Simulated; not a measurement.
# PtPb: energies, forces and stress near the listed structure

A set of self-consistent runs on PtPb under further strains and shifts, swapped elements, other functionals, to map its energy surface near the listed cell.

Computed with an electronic-structure code (DFT PBE, scalar-relativistic, plane waves, PAW, unless a step's input says otherwise).

1 further run of the same task is left out (set aside as unsound or not needed).

## Step 1: The system as given

Symmetry: P6_3/mmc, No. 194, hexagonal system. The conventional cell has a = 4.250 Å, b = 4.250 Å, c = 5.456 Å, α = 90.00°, β = 90.00°, γ = 120.00°. Around Pt (site symmetry -6m2) lie 6 Pb at 2.81 Å. Around Pb (site symmetry -3m) lie 2 Pb at 2.73 Å and 6 Pt at 2.81 Å.

As a file:

```xyz
4
Lattice="4.2500 0.0000 0.0000 -2.1250 3.6806 0.0000 0.0000 0.0000 5.4560" Properties=species:S:1:pos:R:3 pbc="T T T"
Pt    0.0000    2.4537    1.3640
Pt    2.1250    1.2269    4.0920
Pb    0.0000    0.0000    0.0000
Pb    0.0000    0.0000    2.7280
```

The structure comes from the Crystallography Open Database.

## Step 2: One element swapped, cell strained: Pt → Ta, first probe

What differs from the listed cell: Ta takes all sites of Pt, and lengths are scaled by 1.072 as a first guess of the size; strain xx, yy, zz, yz, xz, xy = -2.1, -2.1, +6.9, +0.0, +0.0, +0.0 %.

The input, input.yaml:

```yaml
crystal:
  lattice:
    - [4.4637922016, 0.0, 0.0]
    - [-2.2318961009, 3.8657574438, 0.0]
    - [0.0, 0.0, 6.2570197379]
  atoms:
    - { symbol: Ta, position: [0.3333333333, 0.6666666667, 0.25] }
    - { symbol: Ta, position: [0.6666666667, 0.3333333333, 0.75] }
    - { symbol: Pb, position: [0.0, 0.0, 0.0] }
    - { symbol: Pb, position: [0.0, 0.0, 0.5] }
basis:
  ecutwfc: 420
kpoints:
  mp_grid: { grid: [6, 6, 4] }
hamiltonian:
  xc: pbe
scf:
  occupations: { method: gaussian, width: 0.1 }
output:
  forces: true
  stress: true
  eigenvalues: true
```

On the command line:

```sh
dft run input.yaml --threads 1 --pin off --max-ram 1331MiB --backend cpu --events-out ev --progress --plain --runs-dir out
```

Standard output, cut to the lines that bear on the results:

```text
[...]
SCF converged after 6 iterations
Free energy (F): -43671.814749 eV
[...]
E sigma→0 (E₀):  -43671.799123 eV
Entropy (-TS):   -0.031250 eV (-7.813 meV/atom)
Fermi energy:    12.482161 eV
[...]
--- Forces (eV/Å), atoms counted from 1 ---
  atom   1  Ta    -0.00000000     0.00000000    -0.00000000
  atom   2  Ta     0.00000000    -0.00000000     0.00000000
  atom   3  Pb     0.00000000     0.00000000    -0.00000000
  atom   4  Pb     0.00000000     0.00000000     0.00000000
[...]
--- Stress (GPa, compression-positive) ---
       -9.535468       0.000000       0.000000
        0.000000      -9.535468       0.000000
        0.000000       0.000000      -3.959525
  P = ⅓ Tr σ = -7.6768 GPa (-76.768 kbar)
--- Band table (eV; the first three rows and the last of 21) ---
[...]
```

It took 7.5 s on 1 thread of an x86-64 CPU, shared host; peak memory 0.4 GiB.

## Step 3: Substitution of an element, cell strained: Pt → Ta

Changes to input.yaml since step 2:

```diff
@@ -13,3 +13,3 @@
 kpoints:
-  mp_grid: { grid: [6, 6, 4] }
+  mp_grid: { grid: [12, 12, 8] }
 hamiltonian:
```

On the command line:

```sh
dft run input.yaml --threads 1 --pin off --max-ram 1331MiB --backend cpu --events-out ev --progress --plain --runs-dir out
```

Standard output, cut to the lines that bear on the results:

```text
Warning: RAYON_NUM_THREADS=1 ignored (pool sized by the plan → 1); use --threads N
[...]
Pseudopotentials: kind: paw
Pseudopotential: Ta, paw, valence charge 13, recommended cutoff 420 eV (normal), Ta.paw
Pseudopotential: Pb, paw, valence charge 14, recommended cutoff 420 eV (normal), Pb.paw
Functional definition: PBE
[...]
Crystal: 4 atoms, lattice volume = 107.971 Å³
Basis set: ecut = 420 eV, 2103 PW (Γ), exchange–correlation on 60×60×90 points (8 copies of the dense FFT grid, shifted against one another)
Bands: 33, of which v1, the nominal top of the filled ones, is band 27 counted from 1 (26 counted from 0)
Symmetry: 24 space group operations
Space group: P63/mmc (ITA 194), of the structure as read, at distance tolerance 4.8e-5 Å
k-points: 95 of 1152
[...]
SCF iter   1: F=—  HF=-43671.812344 eV  |F-HF|=—  |Δ(HF+E_count)|=         —  Δρ=3.08e-3  dr2=1.56e-2  ethr=1.77e-3  ⟨swp⟩=6.3  Hψ=13399  notcnv=0
[...]
SCF iter   6: F=-43671.811198 eV  HF=-43671.811198 eV  |F-HF|=1.62e-9  |Δ(HF+E_count)|=   8.05e-9  Δρ=3.27e-6  dr2=1.81e-8  ethr=1.85e-10  ⟨swp⟩=6.7  Hψ=13545  notcnv=0
[...]
SCF converged after 6 iterations
Free energy (F): -43671.811198 eV
[...]
E sigma→0 (E₀):  -43671.793850 eV
Entropy (-TS):   -0.034695 eV (-8.674 meV/atom)
Fermi energy:    12.517294 eV
[...]
--- Forces (eV/Å), atoms counted from 1 ---
  atom   1  Ta    -0.00000000     0.00000000    -0.00000000
  atom   2  Ta     0.00000000    -0.00000000     0.00000000
  atom   3  Pb    -0.00000000     0.00000000    -0.00000000
  atom   4  Pb    -0.00000000     0.00000000     0.00000000
[...]
--- Stress (GPa, compression-positive) ---
       -9.196080      -0.000000       0.000000
       -0.000000      -9.196080       0.000000
        0.000000       0.000000      -4.617004
  P = ⅓ Tr σ = -7.6697 GPa (-76.697 kbar)
--- Band table (eV; the first three rows and the last of 95) ---
[...]
```

Wall time 29 s (1 thread of an x86-64 CPU, shared host); peak memory 0.55 GiB.

## Step 4: Functional and cell changed: r2SCAN

What differs from the listed cell: strain xx, yy, zz, yz, xz, xy = +2.7, +2.7, +2.7, +0.0, +0.0, +0.0 %.

The input, input.yaml:

```yaml
crystal:
  lattice:
    - [4.3666634049, 0.0, 0.0]
    - [-2.1833317025, 3.7816414384, 0.0]
    - [0.0, 0.0, 5.6057672]
  atoms:
    - { symbol: Pt, position: [0.3333333333, 0.6666666667, 0.25] }
    - { symbol: Pt, position: [0.6666666667, 0.3333333333, 0.75] }
    - { symbol: Pb, position: [0.0, 0.0, 0.0] }
    - { symbol: Pb, position: [0.0, 0.0, 0.5] }
basis:
  ecutwfc: 500
kpoints:
  mp_grid: { grid: [12, 12, 8] }
hamiltonian:
  xc: r2scan
scf:
  occupations: { method: gaussian, width: 0.1 }
output:
  forces: true
  stress: true
  eigenvalues: true
```

On the command line:

```sh
dft run input.yaml --threads 1 --pin off --max-ram 1331MiB --backend cpu --events-out ev --progress --plain --runs-dir out
```

Standard output, cut to the lines that bear on the results:

```text
Warning: RAYON_NUM_THREADS=1 ignored (pool sized by the plan → 1); use --threads N
[...]
[... 1 set-up line as earlier in the session ...]
Pseudopotential: Pt, paw, valence charge 18, recommended cutoff 500 eV (meta_gga), Pt.paw
Pseudopotential: Pb, paw, valence charge 14, recommended cutoff 500 eV (meta_gga), Pb.paw
Functional definition: r2SCAN
[...]
Crystal: 4 atoms, lattice volume = 92.569 Å³
Basis set: ecut = 500 eV, 2331 PW (Γ), exchange–correlation on 128×128×180 points (64 copies of the dense FFT grid, shifted against one another)
Bands: 39, of which v1, the nominal top of the filled ones, is band 32 counted from 1 (31 counted from 0)
[... 1 set-up line as earlier in the session ...]
Space group: P63/mmc (ITA 194), of the structure as read, at distance tolerance 4.5e-5 Å
k-points: 95 of 1152
[...]
SCF iter   1: F=—  HF=-48913.976000 eV  |F-HF|=—  |Δ(HF+E_count)|=         —  Δρ=1.31e-2  dr2=2.24e-1  dr2_τ=3.18e-2  ethr=1.77e-3  ⟨swp⟩=7.7  Hψ=15973  notcnv=0  defer=6
[...]
SCF iter   7: F=-48913.952581 eV  HF=-48913.952581 eV  |F-HF|=1.30e-9  |Δ(HF+E_count)|=   2.49e-8  Δρ=2.18e-6  dr2=4.68e-9  dr2_τ=9.08e-11  ethr=1.56e-10  ⟨swp⟩=4.5  Hψ=12185  notcnv=0
[...]
SCF converged after 7 iterations
Free energy (F): -48913.952581 eV
[...]
E sigma→0 (E₀):  -48913.946163 eV
Entropy (-TS):   -0.012835 eV (-3.209 meV/atom)
Fermi energy:    14.016086 eV
[...]
--- Forces (eV/Å), atoms counted from 1 ---
  atom   1  Pt     0.00000000     0.00000000    -0.00000000
  atom   2  Pt    -0.00000000    -0.00000000     0.00000000
  atom   3  Pb     0.00000000     0.00000000     0.00000000
  atom   4  Pb     0.00000000     0.00000000     0.00000000
[...]
--- Stress (GPa, compression-positive) ---
       -4.874874       0.000000       0.000000
       -0.000000      -4.874874      -0.000000
        0.000000      -0.000000      17.645728
  P = ⅓ Tr σ = 2.6320 GPa (26.320 kbar)
--- Band table (eV; the first three rows and the last of 95) ---
[...]
```

It took 73 s on 1 thread of an x86-64 CPU, shared host; peak memory 0.77 GiB.

## Step 5: Substitution of an element: Pt → Re, first probe

What differs from the listed cell: Re takes all sites of Pt, and lengths are scaled by 1.032 as a first guess of the size; strain xx, yy, zz, yz, xz, xy = +0.1, +0.1, +0.1, +0.0, +0.0, +0.0 %.

The input, input.yaml:

```yaml
crystal:
  lattice:
    - [4.3888407233, 0.0, 0.0]
    - [-2.1944203617, 3.8008475595, 0.0]
    - [0.0, 0.0, 5.6342376528]
  atoms:
    - { symbol: Re, position: [0.3333333333, 0.6666666667, 0.25] }
    - { symbol: Re, position: [0.6666666667, 0.3333333333, 0.75] }
    - { symbol: Pb, position: [0.0, 0.0, 0.0] }
    - { symbol: Pb, position: [0.0, 0.0, 0.5] }
basis:
  ecutwfc: 420
kpoints:
  mp_grid: { grid: [6, 6, 4] }
hamiltonian:
  xc: pbe
scf:
  occupations: { method: gaussian, width: 0.1 }
output:
  forces: true
  stress: true
  eigenvalues: true
```

On the command line:

```sh
dft run input.yaml --threads 1 --pin off --max-ram 1331MiB --backend cpu --events-out ev --progress --plain --runs-dir out
```

Standard output, cut to the lines that bear on the results:

```text
Warning: RAYON_NUM_THREADS=1 ignored (pool sized by the plan → 1); use --threads N
[...]
[... 1 set-up line as earlier in the session ...]
Pseudopotential: Re, paw, valence charge 15, recommended cutoff 420 eV (normal), Re.paw
[... 2 set-up lines as earlier in the session ...]
[...]
Crystal: 4 atoms, lattice volume = 93.986 Å³
Basis set: ecut = 420 eV, 1837 PW (Γ), exchange–correlation on 60×60×80 points (8 copies of the dense FFT grid, shifted against one another)
Bands: 35, of which v1, the nominal top of the filled ones, is band 29 counted from 1 (28 counted from 0)
[... 2 set-up lines as earlier in the session ...]
k-points: 21 of 144
[...]
SCF iter   1: F=—  HF=-45540.545555 eV  |F-HF|=—  |Δ(HF+E_count)|=         —  Δρ=6.62e-3  dr2=1.35e-2  ethr=1.77e-3  ⟨swp⟩=6.4  Hψ=2977  notcnv=0
[...]
SCF iter   7: F=-45540.545611 eV  HF=-45540.545611 eV  |F-HF|=6.09e-9  |Δ(HF+E_count)|=   7.45e-8  Δρ=3.58e-6  dr2=1.37e-8  ethr=1.72e-10  ⟨swp⟩=8.2  Hψ=3270  notcnv=0
[...]
SCF converged after 7 iterations
Free energy (F): -45540.545611 eV
[...]
E sigma→0 (E₀):  -45540.523785 eV
Entropy (-TS):   -0.043653 eV (-10.913 meV/atom)
Fermi energy:    14.039262 eV
[...]
--- Forces (eV/Å), atoms counted from 1 ---
  atom   1  Re     0.00000000     0.00000000    -0.00000000
  atom   2  Re    -0.00000000    -0.00000000     0.00000000
  atom   3  Pb    -0.00000000     0.00000000    -0.00000000
  atom   4  Pb    -0.00000000     0.00000000     0.00000000
[...]
--- Stress (GPa, compression-positive) ---
       -8.295298      -0.000000      -0.000000
       -0.000000      -8.295298       0.000000
       -0.000000       0.000000       4.322303
  P = ⅓ Tr σ = -4.0894 GPa (-40.894 kbar)
--- Band table (eV; the first three rows and the last of 21) ---
[...]
```

Wall time 7.7 s (1 thread of an x86-64 CPU, shared host); peak memory 0.4 GiB.

(Continued in part 2 of 2.)
